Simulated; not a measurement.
# W2N3: interstitial O, part 2 of 4

What does interstitial O do to the electrons of W2N3 (Cm host)? The defect is relaxed in a supercell and its densities are compared with the perfect crystal's.

DFT PBE, scalar-relativistic, plane waves, PAW. Earlier steps stand in the parts before.

## (3) Relaxing the defect cell

Atoms within 3.2 Å of the site are nudged at random by about 0.03 Å, and the nearest get small starting moments, so that symmetry and spin can break.

Input file input.yaml:

```yaml
crystal:
  lattice:
    - [7.505041, -4.30584, 0.0]
    - [0.0, 8.611679, 0.0]
    - [-3.369379, 0.0, 10.160965]
  atoms:
    - { symbol: W, position: [0.2215790833, 0.4411254755, -0.0001724155] }
    - { symbol: W, position: [0.2196027629, 0.4389669735, 0.5058585872] }
    - { symbol: W, position: [0.558562, 0.110748, 0.004536] }
    - { symbol: W, position: [0.558562, 0.110748, 0.504536] }
    - { symbol: W, position: [0.891895, 0.777415, 0.004536] }
    - { symbol: W, position: [0.891895, 0.777415, 0.504536] }
    - { symbol: W, position: [0.215009, 0.107505, 0.492143] }
    - { symbol: W, position: [0.215009, 0.107505, 0.992143] }
    - { symbol: W, position: [0.548343, 0.774171, 0.492143] }
    - { symbol: W, position: [0.5502614198, 0.775043482, 0.9961568538] }
    - { symbol: W, position: [0.881676, 0.440838, 0.492143] }
    - { symbol: W, position: [0.881676, 0.440838, 0.992143] }
    - { symbol: W, position: [0.225229, 0.781148, 0.004536] }
    - { symbol: W, position: [0.225229, 0.781148, 0.504536] }
    - { symbol: W, position: [0.5570622952, 0.4456760376, -0.0005327264] }
    - { symbol: W, position: [0.558562, 0.447814, 0.504536] }
    - { symbol: W, position: [0.891895, 0.114481, 0.004536] }
    - { symbol: W, position: [0.891895, 0.114481, 0.504536] }
    - { symbol: W, position: [0.005441, 0.50272, 0.260696] }
    - { symbol: W, position: [0.0038604484, 0.4969742719, 0.7597005633] }
    - { symbol: W, position: [0.338774, 0.169387, 0.260696] }
    - { symbol: W, position: [0.3350585265, 0.1691836598, 0.7620266476] }
    - { symbol: W, position: [0.672107, 0.836054, 0.260696] }
    - { symbol: W, position: [0.6765077911, 0.8384426771, 0.7586520499] }
    - { symbol: "N", position: [0.270791, 0.635395, 0.374932] }
    - { symbol: "N", position: [0.2760276724, 0.6319515742, 0.8771152699], spin: 0.5 }
    - { symbol: "N", position: [0.604124, 0.302062, 0.374932] }
    - { symbol: "N", position: [0.604124, 0.302062, 0.874932] }
    - { symbol: "N", position: [0.937457, 0.968729, 0.374932] }
    - { symbol: "N", position: [0.937457, 0.968729, 0.874932] }
    - { symbol: "N", position: [0.28101, 0.307006, 0.373566] }
    - { symbol: "N", position: [0.283885439, 0.3072979343, 0.8749908017], spin: 0.5 }
    - { symbol: "N", position: [0.614343, 0.973673, 0.373566] }
    - { symbol: "N", position: [0.614343, 0.973673, 0.873566] }
    - { symbol: "N", position: [0.947677, 0.640339, 0.373566] }
    - { symbol: "N", position: [0.947677, 0.640339, 0.873566] }
    - { symbol: "N", position: [0.28101, 0.974004, 0.373566] }
    - { symbol: "N", position: [0.28101, 0.974004, 0.873566] }
    - { symbol: "N", position: [0.614343, 0.640671, 0.373566] }
    - { symbol: "N", position: [0.6114160488, 0.635688927, 0.8695899903], spin: 0.5 }
    - { symbol: "N", position: [0.947677, 0.307337, 0.373566] }
    - { symbol: "N", position: [0.947677, 0.307337, 0.873566] }
    - { symbol: "N", position: [0.051811, 0.684059, 0.125281] }
    - { symbol: "N", position: [0.051811, 0.684059, 0.625281] }
    - { symbol: "N", position: [0.385144, 0.350726, 0.125281] }
    - { symbol: "N", position: [0.3840356213, 0.3522359584, 0.624928457], spin: 0.5 }
    - { symbol: "N", position: [0.718478, 0.017393, 0.125281] }
    - { symbol: "N", position: [0.718478, 0.017393, 0.625281] }
    - { symbol: "N", position: [0.064218, 0.032109, 0.126464] }
    - { symbol: "N", position: [0.064218, 0.032109, 0.626464] }
    - { symbol: "N", position: [0.397551, 0.698775, 0.126464] }
    - { symbol: "N", position: [0.398205026, 0.6986699353, 0.6265198763], spin: 0.5 }
    - { symbol: "N", position: [0.730884, 0.365442, 0.126464] }
    - { symbol: "N", position: [0.730884, 0.365442, 0.626464] }
    - { symbol: "N", position: [0.051811, 0.367752, 0.125281] }
    - { symbol: "N", position: [0.0474683394, 0.3593140176, 0.6235638762], spin: 0.5 }
    - { symbol: "N", position: [0.385144, 0.034418, 0.125281] }
    - { symbol: "N", position: [0.385144, 0.034418, 0.625281] }
    - { symbol: "N", position: [0.718478, 0.701085, 0.125281] }
    - { symbol: "N", position: [0.718478, 0.701085, 0.625281] }
    - { symbol: O, position: [0.3345860994, 0.5004113491, 0.7532127022], spin: 0.5 }
magnetization:
  spin_polarized: true
basis:
  ecutwfc: 420
  fft_grid_basis: typed
kpoints:
  mp_grid: { grid: [2, 2, 1] }
hamiltonian:
  xc: pbe
  pseudopotentials: { kind: paw }
scf:
  occupations: { method: gaussian, width: 0.05 }
output:
  forces: true
  stress: false
  eigenvalues: false
  bader: false
  write_density: false
  volumetric_format: npy
  populations: true
relax:
  adjacent_minimum: "off"
  max_steps: 30
  f_tol: 0.05
```

On the command line:

```bash
dft run input.yaml --threads 8 --pin off --max-ram 16384MiB --backend cpu --events-out ev --progress --plain --runs-dir out
```

The program printed:

```text
settings of this run that can trade accuracy for cost: output.eigenvalues: false. Do not mix this run's numbers with those of runs without the same settings; the input reference describes each key
Warning: RAYON_NUM_THREADS=8 ignored (pool sized by the plan → 8); use --threads N
Engine: dft, aarch64-unknown-linux-gnu
Pseudopotentials: kind: paw
Pseudopotential: W, paw, valence charge 14, recommended cutoff 420 eV (normal), W.paw
Pseudopotential: N, paw, valence charge 5, recommended cutoff 420 eV (normal), N.paw
Pseudopotential: O, paw, valence charge 6, recommended cutoff 420 eV (normal), O.paw
Functional definition: PBE
  parameter kappa = 0.804
  parameter beta = 0.06672455060314922
  exchange = pbe_x(kappa = kappa, mu = beta*pi^2/3)
  correlation = pbe_c(beta = beta)
Crystal: 61 atoms, lattice volume = 656.713 Å³
Basis set: ecut = 420 eV, 12829 PW (Γ), exchange–correlation on 120×120×144 points (8 copies of the dense FFT grid, shifted against one another)
Bands: 324, of which v1, the nominal top of the filled ones, is band 261 counted from 1 (260 counted from 0)
Symmetry: 1 space group operations
Space group: P1 (ITA 1), of the structure as read, at distance tolerance 8.7e-5 Å
Magnetic group: BNS 1.1 (UNI 1), of the structure as read, at distance tolerance 8.7e-5 Å
k-points: 4
Non-local potential: W, projectors of the file, l = 0: 3, l = 1: 2, l = 2: 2, l = 3: 1
Non-local potential: N, projectors of the file, l = 0: 2, l = 1: 2, l = 2: 1
Non-local potential: O, projectors of the file, l = 0: 2, l = 1: 2, l = 2: 1
PAW form: soft (Blöchl's): semilocal exchange-correlation on the pseudo side does not see the compensation charge
PAW one-centre angular grid: W, 590 points (default); XC on 64 Gauss nodes
PAW one-centre angular grid: N, 110 points (default); XC on 64 Gauss nodes
PAW one-centre angular grid: O, 110 points (default); XC on 64 Gauss nodes
Initial density: superposition of atomic densities (chi_scale 0.1, normalization cell, long waves kept (reshape's long-wave potential 0.29 eV rms))
Starting moments: Σ|m| = 3.5 μB on 7 of 61 sites
Initial wavefunctions: pseudopotential atomic-orbital guess
Functional: x = pbe(κ = 0.804, μ = 0.2195149727645171), c = pbe(β = 0.06672455060314922)
SCF iter   1: F=—  HF=-263669.641439 eV  |F-HF|=—  |Δ(HF+E_count)|=         —  Δρ=8.11e-2 (↑7.69e-2 ↓8.11e-2)  dr2=2.44e2  dr2_m=7.19e-1  M=1.959 μB ∫|m|=2.394 μB  β_m=0.30  ethr=3.10e-3  ⟨swp⟩=6.0  Hψ=9585  notcnv=0  defer=114
Mixer restart at iter 1: flushing history
preconditioner: auto → Kerker (q_TF=auto, 2.626 Å⁻¹)  [metal: Δε(μ)=0.039 eV  Ē_g=10.756 eV  σ=0.050 eV  W_gap=0.41  n_scr=208 (ndim 8)  ℏωp=26.3 eV  f_vac=0.002  D(μ)=14.80/eV (n_scr^D=90)]
spin=Collinear: Kerker preconditioning applied to the charge; magnetization (m = ρ↑ − ρ↓) channel mixes plain (no charge-response kernel on spin).
SCF iter   2: F=—  HF=-263644.495811 eV  |F-HF|=—  |Δ(HF+E_count)|=    2.51e1  Δρ=4.31e-2 (↑3.78e-2 ↓4.31e-2)  dr2=7.15e1  dr2_m=7.69e-1  M=2.408 μB ∫|m|=2.679 μB  β_m=0.43  ethr=3.10e-3  ⟨swp⟩=3.0  Hψ=4470  notcnv=0  defer=422
SCF iter   3: F=—  HF=-263643.092379 eV  |F-HF|=—  |Δ(HF+E_count)|=    1.40e0  Δρ=1.77e-2 (↑1.77e-2 ↓1.74e-2)  dr2=6.90e0  dr2_m=4.36e-1  M=2.435 μB ∫|m|=2.718 μB  β_m=0.72  ethr=3.10e-3  ⟨swp⟩=3.8  Hψ=4476  notcnv=0  defer=417
SCF iter   4: F=—  HF=-263645.247004 eV  |F-HF|=—  |Δ(HF+E_count)|=    2.15e0  Δρ=6.50e-3 (↑5.33e-3 ↓6.50e-3)  dr2=1.23e0  dr2_m=2.11e-2  M=2.135 μB ∫|m|=2.537 μB  β_m=0.75  ethr=1.32e-3  ⟨swp⟩=2.4  Hψ=4403  notcnv=0  defer=414
SCF iter   5: F=—  HF=-263645.296580 eV  |F-HF|=—  |Δ(HF+E_count)|=   4.96e-2  Δρ=4.19e-3 (↑2.72e-3 ↓4.19e-3)  dr2=1.92e-1  dr2_m=4.16e-2  M=2.102 μB ∫|m|=2.445 μB  β_m=0.87  ethr=2.36e-4  ⟨swp⟩=3.1  Hψ=4047  notcnv=0  defer=414
preconditioner: auto → Resta (q_TF=auto, 2.626 Å⁻¹)  ε∞=8.3  [insulator: Δε(μ)=0.139 eV  Ē_g=9.767 eV  σ=0.050 eV  W_gap=0.65  n_scr=208 (ndim 8)  ℏωp=26.3 eV  f_vac=0.018  D(μ)=9.38/eV (n_scr^D=42)  ε∞_Penn≈8.3]
[... 152 lines left out ...]
    - { symbol: N, position: [0.27797936150911046, 0.9698738258524214, 0.3703130920229982] }
    - { symbol: N, position: [0.2795205515228742, 0.9693655360048994, 0.874173488347103] }
    - { symbol: N, position: [0.6079730547881723, 0.6347422969983453, 0.3736220236556126] }
    - { symbol: N, position: [0.626567820603021, 0.6413051149944161, 0.8832367480516264] }
    - { symbol: N, position: [0.9409553037705913, 0.30016773427044946, 0.37243729832471845] }
    - { symbol: N, position: [0.9453266722762799, 0.3025209021214328, 0.8748073997227348] }
    - { symbol: N, position: [0.05508941783178216, 0.6815256575957214, 0.12863238463880292] }
    - { symbol: N, position: [0.049299620592384186, 0.6811087962243206, 0.6248384426731463] }
    - { symbol: N, position: [0.38607196074998584, 0.3489625642563729, 0.1258078726790584] }
    - { symbol: N, position: [0.3800448313635454, 0.33832058201193904, 0.621228571600579] }
    - { symbol: N, position: [0.7194629636806564, 0.015482749724821141, 0.1284793408267206] }
    - { symbol: N, position: [0.72261200089141, 0.019516667066380444, 0.6231513538890501] }
    - { symbol: N, position: [0.06588743387724498, 0.031204906817068362, 0.1285519564584099] }
    - { symbol: N, position: [0.061978323564726184, 0.027454842665013662, 0.625866802226649] }
    - { symbol: N, position: [0.3964497164919408, 0.6950251656777574, 0.12793921336908634] }
    - { symbol: N, position: [0.4209501065201555, 0.767800161957286, 0.6389157301030343] }
    - { symbol: N, position: [0.7298214863459243, 0.3615716958459568, 0.12776242772725552] }
    - { symbol: N, position: [0.7276479544571062, 0.36289557344845147, 0.6263056405642627] }
    - { symbol: N, position: [0.053934995637634764, 0.36590125497514775, 0.1277471925622677] }
    - { symbol: N, position: [0.041610655035330235, 0.35696290146878473, 0.6239100130986268] }
    - { symbol: N, position: [0.385806638255238, 0.03204845757224167, 0.12596848829375334] }
    - { symbol: N, position: [0.38169447339949997, 0.035074848009258336, 0.6222105512728621] }
    - { symbol: N, position: [0.7206036587440893, 0.6980134924022082, 0.12973539940089251] }
    - { symbol: N, position: [0.7143522794207825, 0.69834416225182, 0.6257492108390987] }
    - { symbol: O, position: [0.37414660534231564, 0.6015656068329901, 0.6814372142140674] }
--- Löwdin populations: 61 sites ---
  site symbol       q [e]    m [muB]
     0      W     13.0049    -0.0000
     1      W     13.0064     0.0000
     2      W     12.9973     0.0000
     3      W     12.9947     0.0000
     4      W     12.9908    -0.0000
     5      W     13.0022    -0.0000
     6      W     13.0182     0.0000
     7      W     13.0369     0.0000
     8      W     13.0454     0.0000
     9      W     13.0354     0.0000
    10      W     13.0340     0.0000
    11      W     13.0367    -0.0000
    12      W     13.0005     0.0000
    13      W     13.0166    -0.0000
    14      W     12.9980    -0.0000
    15      W     13.0049     0.0000
    16      W     12.9893     0.0000
    17      W     12.9909     0.0000
    18      W     12.6330    -0.0000
    19      W     12.6213    -0.0000
    20      W     12.6217     0.0000
    21      W     12.6107     0.0000
    22      W     12.6289     0.0000
    23      W     12.6174    -0.0000
    24      N      5.6325     0.0000
    25      N      5.6144     0.0000
    26      N      5.6173    -0.0000
    27      N      5.6220     0.0000
    28      N      5.6247    -0.0000
    29      N      5.6241    -0.0000
    30      N      5.6210     0.0000
    31      N      5.6294     0.0000
    32      N      5.6134    -0.0000
    33      N      5.6347    -0.0000
    34      N      5.6296     0.0000
    35      N      5.6195     0.0000
    36      N      5.6226     0.0000
    37      N      5.6256     0.0000
    38      N      5.6229    -0.0000
    39      N      5.6197     0.0000
    40      N      5.6222     0.0000
    41      N      5.6165     0.0000
    42      N      5.6800     0.0000
    43      N      5.6861     0.0000
    44      N      5.6752    -0.0000
    45      N      5.6564    -0.0000
    46      N      5.6755    -0.0000
    47      N      5.6687    -0.0000
    48      N      5.6839    -0.0000
    49      N      5.6900    -0.0000
    50      N      5.6823    -0.0000
    51      N      5.2775     0.0000
    52      N      5.6786     0.0000
    53      N      5.6836    -0.0000
    54      N      5.6756     0.0000
    55      N      5.6656     0.0000
    56      N      5.6773     0.0000
    57      N      5.6629     0.0000
    58      N      5.6746     0.0000
    59      N      5.6794     0.0000
    60      O      6.3469    -0.0000
  spilling = 0.005234 (of n_electrons = 522.000000)
settings of this run that can trade accuracy for cost: output.eigenvalues: false. Do not mix this run's numbers with those of runs without the same settings; the input reference describes each key
```

Wall time 7.5 min (8 threads of Arm Neoverse V2, shared host); peak memory 6.2 GiB.

```csv
step,energy from step 1 (eV),largest force component (eV/Å)
1,0.000,2.105
2,-0.654,1.211
3,-0.959,1.373
4,-1.412,1.528
5,-1.655,1.392
6,-1.824,0.459
7,-1.874,0.379
8,-1.990,1.172
9,-2.238,2.095
10,-2.625,1.658
11,-3.087,1.385
12,-3.469,2.694
13,-3.768,0.997
14,-4.008,0.743
15,-4.038,0.935
16,-3.902,1.558
17,-4.069,0.256
18,-4.074,0.264
19,-4.079,0.064
20,-4.080,0.014
```

(Continued in part 3 of 4.)
